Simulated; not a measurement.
# Ca3HfI: one candidate of a structure search

Aim: relax a trial structure of Ca3HfI and see where it ends.

Method: DFT PBE, scalar-relativistic, plane waves, PAW.

2 further runs of the same task are left out: 1 that didn't finish, 1 set aside as unsound or not needed.

## (1) Starting point

Symmetry: Pm-3m, No. 221, cubic system. Conventional cell: a = 4.929 Å, b = 4.929 Å, c = 4.929 Å, α = 90.00°, β = 90.00°, γ = 90.00°. Ca (site symmetry 4/mmm) has 2 I at 2.46 Å as nearest neighbours. Hf (site symmetry m-3m) has 12 Ca at 3.49 Å as nearest neighbours. Around I (site symmetry m-3m) lie 6 Ca at 2.46 Å.

As a file:

```cif
data_structure
_symmetry_space_group_name_H-M 'P 1'
_symmetry_Int_Tables_number 1
_cell_length_a 4.9294
_cell_length_b 4.9294
_cell_length_c 4.9294
_cell_angle_alpha 90.000
_cell_angle_beta 90.000
_cell_angle_gamma 90.000
_cell_volume 119.78
loop_
_atom_site_label
_atom_site_type_symbol
_atom_site_fract_x
_atom_site_fract_y
_atom_site_fract_z
_atom_site_occupancy
Ca1 Ca 0.00000 0.50000 0.50000 1
Ca2 Ca 0.50000 0.50000 0.00000 1
Ca3 Ca 0.50000 0.00000 0.50000 1
Hf1 Hf 0.00000 0.00000 0.00000 1
I1 I 0.50000 0.50000 0.50000 1
```

A structure generator made this guess: species swapped into a database cell of AlFe3C (Pm-3m, No. 221), with Hf on the Al sites, Ca on the Fe sites and I on the C sites. Lengths come from tabulated atomic sizes and are only a guess.

## (2) A first look at the guess

File input.yaml:

```yaml
crystal:
  lattice:
    - [4.92938598, 0.0, 0.0]
    - [0.0, 4.92938598, 0.0]
    - [0.0, 0.0, 4.92938598]
  atoms:
    - { symbol: Ca, position: [0.0, 0.5, 0.5] }
    - { symbol: Ca, position: [0.5, 0.5, 0.0] }
    - { symbol: Ca, position: [0.5, 0.0, 0.5] }
    - { symbol: Hf, position: [0.0, 0.0, 0.0] }
    - { symbol: I, position: [0.5, 0.5, 0.5] }
basis:
  ecutwfc: 420
kpoints:
  mp_grid: { grid: [4, 4, 4] }
hamiltonian:
  xc: pbe
scf:
  occupations: { method: gaussian, width: 0.1 }
  lower_state_search: "off"
output:
  forces: true
  stress: true
  eigenvalues: true
```

On the command line:

```sh
dft run input.yaml --threads 1 --pin off --max-ram 2048MiB --backend cpu --events-out ev --progress --plain --runs-dir out
```

The log of the run, cut to the lines that bear on the results:

```text
[...]
SCF converged after 9 iterations
Free energy (F): -28676.789622 eV
[...]
E sigma→0 (E₀):  -28676.752773 eV
Entropy (-TS):   -0.073697 eV (-14.739 meV/atom)
Fermi energy:    12.385805 eV
[...]
--- Forces (eV/Å), atoms counted from 1 ---
  atom   1  Ca     0.00000000    -0.00000000    -0.00000000
  atom   2  Ca     0.00000000    -0.00000000     0.00000000
  atom   3  Ca     0.00000000    -0.00000000     0.00000000
  atom   4  Hf    -0.00000000     0.00000000     0.00000000
  atom   5  I      0.00000000    -0.00000000    -0.00000000
[...]
--- Stress (GPa, compression-positive) ---
       35.068369       0.000000       0.000000
       -0.000000      35.068369       0.000000
        0.000000       0.000000      35.068369
  P = ⅓ Tr σ = 35.0684 GPa (350.684 kbar)
--- Band table (eV; the first three rows and the last of 10) ---
[...]
```

Wall time 4.7 s (1 thread of Arm Neoverse V2, shared host); peak memory 0.46 GiB.

From the probe: pressure 35.1 GPa, largest force 0.00 eV/Å, gap on this mesh none (metal). A cheap, loose relaxation comes first.

## (3) A loose first relaxation

input.yaml, as its differences from that of step 2:

```diff
@@ -24 +24,6 @@
   eigenvalues: true
+relax:
+  adjacent_minimum: "off"
+  f_tol: 0.04
+  max_steps: 70
+  cell: { stress_tol: 0.4 }
```

On the command line:

```sh
dft run input.yaml --threads 1 --pin off --max-ram 2048MiB --backend cpu --events-out ev --progress --plain --runs-dir out
```

The log of the run:

```text
Warning: RAYON_NUM_THREADS=1 ignored (pool sized by the plan → 1); use --threads N
Engine: dft, aarch64-unknown-linux-gnu
Pseudopotentials: kind: paw
Pseudopotential: Ca, paw, valence charge 10, recommended cutoff 420 eV (normal), Ca.paw
Pseudopotential: Hf, paw, valence charge 26, recommended cutoff 420 eV (normal), Hf.paw
Pseudopotential: I, paw, valence charge 17, recommended cutoff 420 eV (normal), I.paw
Functional definition: PBE
  parameter kappa = 0.804
  parameter beta = 0.06672455060314922
  exchange = pbe_x(kappa = kappa, mu = beta*pi^2/3)
  correlation = pbe_c(beta = beta)
Crystal: 5 atoms, lattice volume = 119.778 Å³
Basis set: ecut = 420 eV, 2325 PW (Γ), exchange–correlation on 72×72×72 points (8 copies of the dense FFT grid, shifted against one another)
Bands: 44, of which v1, the nominal top of the filled ones, is band 37 counted from 1 (36 counted from 0)
Symmetry: 48 space group operations
Space group: Pm-3m (ITA 221), of the structure as read, at distance tolerance 4.9e-5 Å
k-points: 10 of 64
Non-local potential: Ca, projectors of the file, l = 0: 3, l = 1: 2, l = 2: 2
Non-local potential: Hf, projectors of the file, l = 0: 3, l = 1: 2, l = 2: 2, l = 3: 3
Non-local potential: I, projectors of the file, l = 0: 2, l = 1: 2, l = 2: 2, l = 3: 2
PAW form: soft (Blöchl's): semilocal exchange-correlation on the pseudo side does not see the compensation charge
PAW one-centre angular grid: Ca, 110 points (default); XC on 64 Gauss nodes
PAW one-centre angular grid: Hf, 590 points (default); XC on 64 Gauss nodes
PAW one-centre angular grid: I, 590 points (default); XC on 64 Gauss nodes
Initial density: superposition of atomic densities (neutral atoms: chi_scale 0, normalization atom), corrected by the library's trained network
Initial wavefunctions: pseudopotential atomic-orbital guess
Functional: x = pbe(κ = 0.804, μ = 0.2195149727645171), c = pbe(β = 0.06672455060314922)
SCF iter   1: F=—  HF=-28676.804163 eV  |F-HF|=—  |Δ(HF+E_count)|=         —  Δρ=6.41e-3  dr2=8.72e-2  ethr=1.77e-3  ⟨swp⟩=12.2  Hψ=2358  notcnv=0
preconditioner: auto → Kerker (q_TF=auto, 2.512 Å⁻¹)  [metal: Δε(μ)=0.038 eV  Ē_g=14.552 eV  σ=0.100 eV  W_gap=0.21  n_scr=26 (ndim 8)  ℏωp=23.8 eV  f_vac=0.000  D(μ)=15.42/eV (n_scr^D=250)]
SCF iter   2: F=—  HF=-28676.791582 eV  |F-HF|=—  |Δ(HF+E_count)|=   1.26e-2  Δρ=3.23e-3  dr2=1.47e-2  ethr=1.19e-4  ⟨swp⟩=2.0  Hψ=870  notcnv=0  defer=13
SCF iter   3: F=—  HF=-28676.790287 eV  |F-HF|=—  |Δ(HF+E_count)|=   1.29e-3  Δρ=1.18e-3  dr2=1.77e-3  ethr=2.02e-5  ⟨swp⟩=2.1  Hψ=669  notcnv=0  defer=13
SCF iter   4: F=—  HF=-28676.789798 eV  |F-HF|=—  |Δ(HF+E_count)|=   4.89e-4  Δρ=7.01e-4  dr2=7.07e-4  ethr=2.42e-6  ⟨swp⟩=2.1  Hψ=801  notcnv=0  defer=13
SCF iter   5: F=—  HF=-28676.789706 eV  |F-HF|=—  |Δ(HF+E_count)|=   9.28e-5  Δρ=2.14e-4  dr2=6.60e-5  ethr=9.68e-7  ⟨swp⟩=2.0  Hψ=615  notcnv=0  defer=13
SCF iter   6: F=—  HF=-28676.789622 eV  |F-HF|=—  |Δ(HF+E_count)|=   8.38e-5  Δρ=6.47e-5  dr2=5.87e-6  ethr=9.04e-8  ⟨swp⟩=2.1  Hψ=803  notcnv=0  defer=13
SCF iter   7: F=—  HF=-28676.789622 eV  |F-HF|=—  |Δ(HF+E_count)|=   1.56e-7  Δρ=1.59e-5  dr2=4.02e-7  ethr=8.04e-9  ⟨swp⟩=2.0  Hψ=792  notcnv=0  defer=13
SCF iter   8: F=—  HF=-28676.789622 eV  |F-HF|=—  |Δ(HF+E_count)|=   5.67e-8  Δρ=5.45e-6  dr2=1.04e-7  ethr=1.37e-10  ⟨swp⟩=11.6  Hψ=2150  notcnv=0
SCF iter   9: F=-28676.789622 eV  HF=-28676.789622 eV  |F-HF|=1.02e-8  |Δ(HF+E_count)|=   1.83e-8  Δρ=2.01e-6  dr2=1.21e-8  ethr=1.37e-10  ⟨swp⟩=4.2  Hψ=1459  notcnv=0
SCF 1 converged in 9 iterations: F = -28676.789622 eV  dr2 = 1.21e-8
relax step   1: F+E_penalty+E_count = -28676.78962197 eV  Δ(F+E_penalty+E_count) = +0.000e0 eV  max|allowed force component| = 5.264e-29 eV/Å  Δτ_max = 0.0000 Å  P = +35.068 GPa  Ω = 119.778 Å³  (9 SCF iters, dr2 threshold 1.00e-7 eV, accepted)
Crystal: 5 atoms, lattice volume = 138.164 Å³
Basis set: ecut = 420 eV, 2721 PW (Γ), exchange–correlation on 72×72×72 points (8 copies of the dense FFT grid, shifted against one another)
Initial density: handed on by an earlier stage of this run
Initial wavefunctions: those handed on with the density
iter 1 solved again at ethr=1.49e-4 eV; its pass at ethr=3.10e-3 eV (dr2=1.08e-1 eV) is discarded
SCF iter   1: F=—  HF=-28679.837175 eV  |F-HF|=—  |Δ(HF+E_count)|=         —  Δρ=6.77e-3  dr2=1.09e-1  ethr=1.49e-4  ⟨swp⟩=1.1  Hψ=2696  notcnv=0
preconditioner: auto → Kerker (q_TF=auto, 2.453 Å⁻¹)  [metal: Δε(μ)=0.056 eV  Ē_g=9.598 eV  σ=0.100 eV  W_gap=0.29  n_scr=32 (ndim 8)  ℏωp=17.6 eV  f_vac=0.000  D(μ)=13.85/eV (n_scr^D=178)]
SCF iter   2: F=—  HF=-28679.806684 eV  |F-HF|=—  |Δ(HF+E_count)|=   3.05e-2  Δρ=4.06e-3  dr2=3.69e-2  ethr=1.49e-4  ⟨swp⟩=2.1  Hψ=670  notcnv=0
SCF iter   3: F=—  HF=-28679.792863 eV  |F-HF|=—  |Δ(HF+E_count)|=   1.38e-2  Δρ=8.66e-4  dr2=1.48e-3  ethr=5.06e-5  ⟨swp⟩=2.6  Hψ=769  notcnv=0
SCF iter   4: F=—  HF=-28679.792671 eV  |F-HF|=—  |Δ(HF+E_count)|=   1.92e-4  Δρ=2.81e-4  dr2=1.28e-4  ethr=2.03e-6  ⟨swp⟩=2.0  Hψ=822  notcnv=0
SCF iter   5: F=—  HF=-28679.792587 eV  |F-HF|=—  |Δ(HF+E_count)|=   8.48e-5  Δρ=7.06e-5  dr2=9.08e-6  ethr=1.75e-7  ⟨swp⟩=2.9  Hψ=786  notcnv=0
SCF iter   6: F=—  HF=-28679.792588 eV  |F-HF|=—  |Δ(HF+E_count)|=   1.95e-6  Δρ=2.33e-5  dr2=1.62e-6  ethr=1.24e-8  ⟨swp⟩=2.0  Hψ=775  notcnv=0
SCF iter   7: F=-28679.792586 eV  HF=-28679.792586 eV  |F-HF|=2.70e-7  |Δ(HF+E_count)|=   2.34e-6  Δρ=1.68e-5  dr2=4.91e-7  ethr=6.85e-10  ⟨swp⟩=8.4  Hψ=2099  notcnv=0
SCF 2 converged in 7 iterations: F = -28679.792586 eV  dr2 = 4.91e-7
relax step   2: F+E_penalty+E_count = -28679.79258585 eV  Δ(F+E_penalty+E_count) = -3.003e0 eV  max|allowed force component| = 5.517e-29 eV/Å  Δτ_max = 0.0000 Å  P = +18.760 GPa  Ω = 138.164 Å³  energy of the carried Pulay correction = -1.779e-3 eV  (7 SCF iters, dr2 threshold 5.00e-7 eV, accepted)
Crystal: 5 atoms, lattice volume = 158.341 Å³
Basis set: ecut = 420 eV, 3071 PW (Γ), exchange–correlation on 72×72×72 points (8 copies of the dense FFT grid, shifted against one another)
iter 1 solved again at ethr=1.76e-4 eV; its pass at ethr=3.10e-3 eV (dr2=1.28e-1 eV) is discarded
SCF iter   1: F=—  HF=-28681.485936 eV  |F-HF|=—  |Δ(HF+E_count)|=         —  Δρ=6.21e-3  dr2=1.28e-1  ethr=1.76e-4  ⟨swp⟩=1.3  Hψ=2607  notcnv=0
preconditioner: auto → Kerker (q_TF=auto, 2.398 Å⁻¹)  [metal: Δε(μ)=0.065 eV  Ē_g=9.709 eV  σ=0.100 eV  W_gap=0.35  n_scr=32 (ndim 8)  ℏωp=16.4 eV  f_vac=0.000  D(μ)=12.58/eV (n_scr^D=146)]
SCF iter   2: F=—  HF=-28681.451681 eV  |F-HF|=—  |Δ(HF+E_count)|=   3.43e-2  Δρ=3.68e-3  dr2=4.43e-2  ethr=1.75e-4  ⟨swp⟩=2.0  Hψ=669  notcnv=0
SCF iter   3: F=—  HF=-28681.435134 eV  |F-HF|=—  |Δ(HF+E_count)|=   1.65e-2  Δρ=8.67e-4  dr2=2.32e-3  ethr=6.06e-5  ⟨swp⟩=2.3  Hψ=709  notcnv=0
SCF iter   4: F=—  HF=-28681.434694 eV  |F-HF|=—  |Δ(HF+E_count)|=   4.40e-4  Δρ=2.98e-4  dr2=2.28e-4  ethr=3.17e-6  ⟨swp⟩=2.0  Hψ=800  notcnv=0
SCF iter   5: F=—  HF=-28681.434684 eV  |F-HF|=—  |Δ(HF+E_count)|=   1.02e-5  Δρ=1.36e-4  dr2=5.42e-5  ethr=3.12e-7  ⟨swp⟩=2.2  Hψ=793  notcnv=0
SCF iter   6: F=—  HF=-28681.434672 eV  |F-HF|=—  |Δ(HF+E_count)|=   1.24e-5  Δρ=7.51e-5  dr2=2.31e-5  ethr=7.42e-8  ⟨swp⟩=2.1  Hψ=814  notcnv=0
SCF iter   7: F=—  HF=-28681.434665 eV  |F-HF|=—  |Δ(HF+E_count)|=   6.80e-6  Δρ=3.21e-5  dr2=5.48e-6  ethr=3.17e-8  ⟨swp⟩=2.0  Hψ=578  notcnv=0
SCF iter   8: F=-28681.434664 eV  HF=-28681.434664 eV  |F-HF|=3.57e-7  |Δ(HF+E_count)|=   8.85e-7  Δρ=7.80e-6  dr2=3.17e-7  ethr=6.85e-10  ⟨swp⟩=6.6  Hψ=2247  notcnv=0
SCF 3 converged in 8 iterations: F = -28681.434664 eV  dr2 = 3.17e-7
relax step   3: F+E_penalty+E_count = -28681.43466367 eV  Δ(F+E_penalty+E_count) = -1.642e0 eV  max|allowed force component| = 2.745e-29 eV/Å  Δτ_max = 0.0000 Å  P = +8.298 GPa  Ω = 158.341 Å³  energy of the carried Pulay correction = -3.464e-3 eV  (8 SCF iters, dr2 threshold 5.00e-7 eV, accepted)
[... 13 lines left out ...]
relax step   4: F+E_penalty+E_count = -28682.05940878 eV  Δ(F+E_penalty+E_count) = -6.247e-1 eV  max|allowed force component| = 2.029e-29 eV/Å  Δτ_max = 0.0000 Å  P = +1.895 GPa  Ω = 179.001 Å³  energy of the carried Pulay correction = -4.958e-3 eV  (8 SCF iters, dr2 threshold 5.00e-7 eV, accepted)
[... 12 lines left out ...]
relax step   5: F+E_penalty+E_count = -28682.10515241 eV  Δ(F+E_penalty+E_count) = -4.574e-2 eV  max|allowed force component| = 1.837e-29 eV/Å  Δτ_max = 0.0000 Å  P = +0.196 GPa  Ω = 186.181 Å³  energy of the carried Pulay correction = -5.431e-3 eV  (7 SCF iters, dr2 threshold 5.00e-7 eV, accepted)
[... 13 lines left out ...]
relax step   6: F+E_penalty+E_count = -28682.20078179 eV  Δ(F+E_penalty+E_count) = -9.563e-2 eV  max|allowed force component| = 1.636e-29 eV/Å  Δτ_max = 0.0000 Å  P = +1.236 GPa  Ω = 186.181 Å³  stress off target by 1.24e0 GPa  SCF on the basis re-selected at this cell (its energy is not comparable with the rows above)  (8 SCF iters)
[... 12 lines left out ...]
relax step   7: F+E_penalty+E_count = -28682.22772148 eV  Δ(F+E_penalty+E_count) = -2.694e-2 eV  max|allowed force component| = 1.327e-29 eV/Å  Δτ_max = 0.0000 Å  P = +0.378 GPa  Ω = 191.685 Å³  energy of the carried Pulay correction = -3.938e-4 eV  (7 SCF iters, dr2 threshold 5.00e-7 eV, accepted)
iter 1 solved again at ethr=4.51e-6 eV; its pass at ethr=3.10e-3 eV (dr2=3.29e-3 eV) is discarded
SCF iter   1: F=—  HF=-28682.226389 eV  |F-HF|=—  |Δ(HF+E_count)|=         —  Δρ=3.00e-4  dr2=4.23e-6  ethr=4.51e-6  ⟨swp⟩=3.6  Hψ=3085  notcnv=0
eigensolver tolerance schedule: the retry pair's looser diagonalisation over-reported the residual by 778.34 of it (diagonalisation noise at an unbounded share of the residual, at the tolerance the schedule requests for it); recorded, not acted on — ethr = c·dr2/N_el stays at c = 1.0e-1
preconditioner: auto → Kerker (q_TF=auto, 2.323 Å⁻¹)  [metal: Δε(μ)=0.043 eV  Ē_g=9.121 eV  σ=0.100 eV  W_gap=0.24  n_scr=32 (ndim 8)  ℏωp=14.4 eV  f_vac=0.000  D(μ)=14.74/eV (n_scr^D=170)]
SCF iter   2: F=—  HF=-28682.227727 eV  |F-HF|=—  |Δ(HF+E_count)|=   1.34e-3  Δρ=1.52e-4  dr2=1.20e-6  ethr=5.79e-9  ⟨swp⟩=3.3  Hψ=1103  notcnv=0
SCF iter   3: F=—  HF=-28682.228100 eV  |F-HF|=—  |Δ(HF+E_count)|=   3.73e-4  Δρ=3.20e-5  dr2=2.97e-7  ethr=1.65e-9  ⟨swp⟩=2.0  Hψ=723  notcnv=0
SCF iter   4: F=—  HF=-28682.228117 eV  |F-HF|=—  |Δ(HF+E_count)|=   1.63e-5  Δρ=5.38e-6  dr2=5.93e-8  ethr=4.06e-10  ⟨swp⟩=2.0  Hψ=736  notcnv=0
SCF iter   5: F=—  HF=-28682.228117 eV  |F-HF|=—  |Δ(HF+E_count)|=   2.62e-7  Δρ=2.07e-6  dr2=2.09e-8  ethr=8.12e-11  ⟨swp⟩=2.0  Hψ=635  notcnv=0
SCF iter   6: F=-28682.228117 eV  HF=-28682.228117 eV  |F-HF|=1.10e-9  |Δ(HF+E_count)|=   1.51e-8  Δρ=7.51e-7  dr2=3.01e-9  ethr=4.38e-12  ⟨swp⟩=7.0  Hψ=2172  notcnv=0
SCF 8 converged in 6 iterations: F = -28682.228117 eV  dr2 = 3.01e-9
relax step   8: F+E_penalty+E_count = -28682.22811696 eV  Δ(F+E_penalty+E_count) = -3.955e-4 eV  max|allowed force component| = 1.546e-29 eV/Å  Δτ_max = 0.0000 Å  P = +0.376 GPa  Ω = 191.685 Å³  stress off target by 3.76e-1 GPa  SCF on the basis re-selected at this cell (its energy is not comparable with the rows above)  (6 SCF iters)
basis re-selected at this cell: Δ(F+E_penalty+E_count) = -3.955e-4 eV, ΔP = -0.001 GPa vs the last step (what re-selecting the basis moved, of the pressure what is left beyond the Pulay correction that the steps carried, after the strain that the cell walked since its last selection, with what the two solves' SCF thresholds leave and, on support functions, any second-order correction that the steps lacked; it is no measure of the basis error at this ecutwfc). This SCF's stress stands 3.76e-1 GPa from its target on what of the cell is left free (relax.cell.stress_tol is 4.00e-1 GPa) and its largest allowed force component is 1.55e-29 eV/Å (relax.f_tol is 4.00e-2 eV/Å): within both
SCF converged after 6 iterations
Free energy (F): -28682.228117 eV
Harris-Foulkes:  -28682.228117 eV  (|F-HF|=1.10e-9)
Internal energy: -28682.154428 eV  (E = F + TS)
E sigma→0 (E₀):  -28682.191273 eV
Entropy (-TS):   -0.073689 eV (-14.738 meV/atom)
Fermi energy:    7.174004 eV
--- Per-component energies (eV) ---
  E_band       = -1197.695007
  E_kinetic    = 1439.333679
  E_local      = -12122.272178  (includes V_loc(G=0)·N_el)
  E_nonlocal   = -1144.878507
  E_hartree    = 5356.971896
  E_xc         = -833.809925
  E_vxc        = -900.322190  (∫ρ·V_xc dr)
  E_paw        = -14317.095533  (= ΣΔE_a)
  E_vpaw       = 816.499284  (= ΣTr[D̂ρ^β])
  E_aug_tail   = -0.000051  (compensation charges beyond the density's cutoff)
  E_ewald      = -7060.403810
  E_smearing   = -0.073689  (= −TS)
  E_closure    = -0.000000  (closes the sum)
  Σ components = -28682.228117   (vs F -28682.228117, Δ=0.00e0)
--- Forces (eV/Å), atoms counted from 1 ---
  atom   1  Ca    -0.00000000     0.00000000     0.00000000
  atom   2  Ca    -0.00000000    -0.00000000     0.00000000
  atom   3  Ca    -0.00000000     0.00000000    -0.00000000
  atom   4  Hf    -0.00000000    -0.00000000     0.00000000
  atom   5  I     -0.00000000    -0.00000000     0.00000000
  max |Σ_I F_I| component: 4.39e-29 eV/Å
--- Stress (GPa, compression-positive) ---
        0.376230       0.000000      -0.000000
        0.000000       0.376230       0.000000
       -0.000000       0.000000       0.376230
  P = ⅓ Tr σ = 0.3762 GPa (3.762 kbar)
--- Band table (eV; the first three rows and the last of 10) ---
  k-point 0: bands = ["-56.4527", "-40.4251", "-40.4251", "-40.4002", "-40.4002", "-40.4002", "-34.5897", "-34.5784", "-34.5784", "-24.9818", "-24.9818", "-24.9818", "-15.7827", "-15.7827", "-15.7827", "-15.5474", "-15.5474", "-15.5474", "-15.5432", "-15.5432", "-15.5432", "-8.5251", "-6.4241", "-6.4241", "-6.4241", "-6.4193", "-6.4193", "-6.4193", "-6.4128", "1.7862", "1.7862", "1.7862", "3.6088", "6.5693", "6.5693", "6.9727", "6.9727", "6.9727", "8.4787", "8.4787", "8.4787", "9.0178", "9.0178", "9.0602"]
  k-point 1: bands = ["-56.4527", "-40.4252", "-40.4250", "-40.4002", "-40.4002", "-40.4002", "-34.5883", "-34.5801", "-34.5784", "-24.9819", "-24.9818", "-24.9818", "-15.7899", "-15.7811", "-15.7811", "-15.5514", "-15.5476", "-15.5476", "-15.5444", "-15.5444", "-15.5435", "-8.4430", "-6.4241", "-6.4241", "-6.4241", "-6.4193", "-6.4193", "-6.4193", "-6.4128", "1.2962", "1.7535", "1.7535", "4.0036", "6.4581", "6.7634", "7.1320", "7.1320", "7.1473", "8.0244", "8.1047", "8.1047", "8.1998", "9.0059", "9.3631"]
  k-point 2: bands = ["-56.4527", "-40.4251", "-40.4248", "-40.4002", "-40.4002", "-40.4002", "-34.5859", "-34.5829", "-34.5784", "-24.9819", "-24.9818", "-24.9818", "-15.7973", "-15.7794", "-15.7794", "-15.5552", "-15.5482", "-15.5482", "-15.5454", "-15.5454", "-15.5438", "-8.3584", "-6.4242", "-6.4241", "-6.4241", "-6.4194", "-6.4193", "-6.4193", "-6.4128", "0.8888", "1.7217", "1.7217", "4.5982", "5.7496", "7.0127", "7.4144", "7.4144", "7.5719", "7.6757", "7.7106", "7.7106", "7.9726", "8.9328", "9.3083"]
  k-point 9: bands = ["-56.4527", "-40.4247", "-40.4247", "-40.4002", "-40.4002", "-40.4002", "-34.5829", "-34.5829", "-34.5829", "-24.9820", "-24.9820", "-24.9820", "-15.9480", "-15.7180", "-15.7180", "-15.5756", "-15.5756", "-15.5756", "-15.5217", "-15.5217", "-15.5217", "-8.0269", "-6.4241", "-6.4241", "-6.4241", "-6.4193", "-6.4193", "-6.4193", "-6.4128", "0.8406", "0.8406", "0.8406", "5.1854", "6.8413", "6.8413", "6.8413", "6.9893", "6.9893", "6.9893", "8.1371", "8.1371", "9.3898", "9.3898", "9.3898"]
--- Relaxed structure (6 steps of the walk, 6 accepted, 2 SCFs on fresh bases) ---
  F+E_penalty+E_count = -28682.22811696 eV   max|allowed force component| = 1.546e-29 eV/Å   (the final SCF, on the basis selected at the relaxed cell)
  cell:  # Å, volume = 191.6850 Å³
    - [5.765841167172379, 2.633107345841924e-33, 2.0543252740130515e-33]
    - [8.025711190126184e-33, 5.765841167172379, -2.182720603638867e-33]
    - [-5.135813185032629e-34, -6.4197664812907865e-34, 5.765841167172379]
  atoms:
    - { symbol: Ca, position: [-4.85836133298901e-36, 0.5, 0.5] }
    - { symbol: Ca, position: [0.5, 0.5, -1.72967838047174e-37] }
    - { symbol: Ca, position: [0.5, 9.869341346382516e-37, 0.5] }
    - { symbol: Hf, position: [1.0937672111167868e-36, -5.9012556511475334e-37, 1.0479816069086246e-36] }
    - { symbol: I, position: [0.5, 0.5, 0.5] }
```

Wall time 43 s (1 thread of Arm Neoverse V2, shared host); peak memory 0.53 GiB.

Relaxation path:

| step | energy from step 1 (eV/cell) | largest force component (eV/Å) | pressure (GPa) | volume (Å³) |
| --- | --- | --- | --- | --- |
| 1 | 0.0000 | 0.0000 | 35.07 | 119.78 |
| 2 | -3.0030 | 0.0000 | 18.76 | 138.16 |
| 3 | -4.6450 | 0.0000 | 8.30 | 158.34 |
| 4 | -5.2698 | 0.0000 | 1.89 | 179.00 |
| 5 | -5.3155 | 0.0000 | 0.20 | 186.18 |
| 6 | -5.4112 | 0.0000 | 1.24 | 186.18 |
| 7 | -5.4381 | 0.0000 | 0.38 | 191.68 |
| 8 | -5.4385 | 0.0000 | 0.38 | 191.68 |

Step 1 is the start. Steps 6, 8 each repeat the geometry before them on a plane-wave basis chosen anew, so the energy can jump there without any move.

|  | before | after | change |
| --- | --- | --- | --- |
| a (Å) | 4.929 | 5.766 | +17.0 % |
| b (Å) | 4.929 | 5.766 | +17.0 % |
| c (Å) | 4.929 | 5.766 | +17.0 % |
| volume (Å³/atom) | 23.96 | 38.34 | +60.0 % |
| shortest distance (Å) | 2.465 | 2.883 | +17.0 % |
| space group (0.01 Å) | Pm-3m | Pm-3m | same |

Forces and stress were held to the start's 48 operations: a distortion of lower symmetry was not tested.

[end of part 1 of 2]
